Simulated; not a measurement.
**ThRu2 (Fd-3m): convergence test of the plane-wave cutoff, by script**

How high a cutoff does ThRu2 (Fd-3m) need? Wanted for ThRu2 (Fd-3m): a convergence test of the plane-wave cutoff.

All numbers are computed with the Python package of the program. Level of theory: DFT LDA, plane waves, PAW.

**1. The structure**

It takes space group Fd-3m (No. 227, cubic). Conventional cell: a = 7.652 Å, b = 7.652 Å, c = 7.652 Å, α = 90.00°, β = 90.00°, γ = 90.00°. Around Th (site symmetry -43m) lie 12 Ru at 3.17 Å and 4 Th at 3.31 Å. Around Ru (site symmetry -3m) lie 6 Ru at 2.71 Å.

No structure file is read: the coordinates are typed or built in the script.

**2. Script**

The input, ecut_thru2.py:

```python
"""Convergence of ThRu2 with the plane-wave cutoff."""

import logging
import sys
import warnings

import dft as az
from ase import Atoms
import matplotlib.pyplot as plt

logging.basicConfig(stream=sys.stdout, format="%(name)s: %(message)s")
logger = logging.getLogger("calc")
logger.setLevel(logging.INFO)


def main() -> None:
    warnings.simplefilter("ignore", az.DeckWarning)

    atoms = Atoms(
        ["Th", "Th", "Ru", "Ru", "Ru", "Ru"],
        scaled_positions=[
            [0.0, 0.0, 0.0],
            [0.25, 0.25, 0.25],
            [0.625, 0.625, 0.625],
            [0.125, 0.625, 0.625],
            [0.625, 0.625, 0.125],
            [0.625, 0.125, 0.625],
        ],
        cell=[
            [0.0, 3.826, 3.826],
            [3.826, 0.0, 3.826],
            [3.826, 3.826, 0.0],
        ],
        pbc=True,
    )
    cell = az.Crystal.from_ase(atoms)

    base = cell.calculation()
    base = base.functional("LDA")
    base = base.kpoints(6)
    base = base.occupations("Fermi-Dirac", width=0.05)
    base = base.stress()

    rows = []
    for value in [250, 350, 450, 550, 650]:
        rep = base.basis(value).run().report
        rows.append((value, rep["free_energy_ev"] / len(rep["lattice"]["sites"]), rep["n_iterations"], sum(rep["stress_gpa"][i][i] for i in range(3)) / 3, rep["n_pw"]))

    logger.info(" cutoff (eV)   F/atom (eV)    iterations       P (GPa)   plane waves")
    for row in rows:
        logger.info(f"{str(row[0]):>12s}  {row[1]:12.5f}  {row[2]:12d}  {row[3]:12.3f}  {row[4]:12d}")

    # the last row is the reference
    for row in rows[:-1]:
        shift = 1000 * (row[1] - rows[-1][1])
        logger.info(f"{row[0]}: {shift:+.2f} meV/atom" + ("  (within 2 meV)" if abs(shift) < 2 else ""))
    plt.figure(figsize=(4.5, 3))
    plt.plot([str(row[0]) for row in rows], [1000 * (row[1] - rows[-1][1]) for row in rows], "o-")
    plt.xlabel("cutoff (eV)")
    plt.ylabel("F - F(last) (meV/atom)")
    plt.tight_layout()
    plt.savefig("ecut.png", dpi=100)


if __name__ == "__main__":
    main()
```

**3. Launch**

The run is started by

```
> python ecut_thru2.py
```

The program printed:

```text
calc:  cutoff (eV)   F/atom (eV)    iterations       P (GPa)   plane waves
calc:          250   -8128.74851             6        -9.877           965
calc:          350   -8129.88957             7        -9.483          1687
calc:          450   -8129.90237             7        -9.500          2421
calc:          550   -8129.90323             7        -9.510          3287
calc:          650   -8129.90344             7        -9.510          4279
calc: 250: +1154.93 meV/atom
calc: 350: +13.87 meV/atom
calc: 450: +1.07 meV/atom  (within 2 meV)
calc: 550: +0.21 meV/atom  (within 2 meV)
```

Wall time 27 s (1 thread of Arm Neoverse V2, shared host); peak memory 0.61 GiB.

**4. What each run gave**

The 5 runs, in the order started:

| run | cutoff (eV) | energy from run 5 (meV/atom) | pressure (GPa) | SCF cycles | CPU time (s) |
| --- | --- | --- | --- | --- | --- |
| 1 | 250 | 1154.93 | -9.88 | 6 | 2.1 |
| 2 | 350 | 13.87 | -9.48 | 7 | 4 |
| 3 | 450 | 1.07 | -9.50 | 7 | 5 |
| 4 | 550 | 0.21 | -9.51 | 7 | 6.3 |
| 5 | 650 | 0.00 | -9.51 | 7 | 7.8 |

Energies are free energies F = E - TS of the smeared occupations. 

**5. Results**

| quantity | value |
| --- | --- |
| runs compared | 5 |
| last run but one, from the last | +0.21 meV/atom |
| within 5 meV/atom of the last run from | 450 |

In words: Runs 1, 2: each has a cutoff under the recommended one, so what rests on them isn't a property of the system. From 450 eV on it stays within 2 meV an atom of the value at 650 eV; the first row (250 eV) is off by 1154.9 meV and the last but one by 0.21 meV. The energy falls steadily, as expected when plane waves are added. The pressure moves from -9.88 to -9.51 GPa (the program's stress holds a Pulay correction, so it settles early). The last run costs about 3.6 times the first. Notes:
- The mesh is modest for a metal, so energies can be off by several to tens of meV an atom and pressures by half a GPa or more; differences at equal mesh fare better.
- Pressure is positive in compression.
- Spin-orbit coupling, which matters for elements this heavy, is left out.
- Shifts are counted from the last row, which is itself no proven limit.
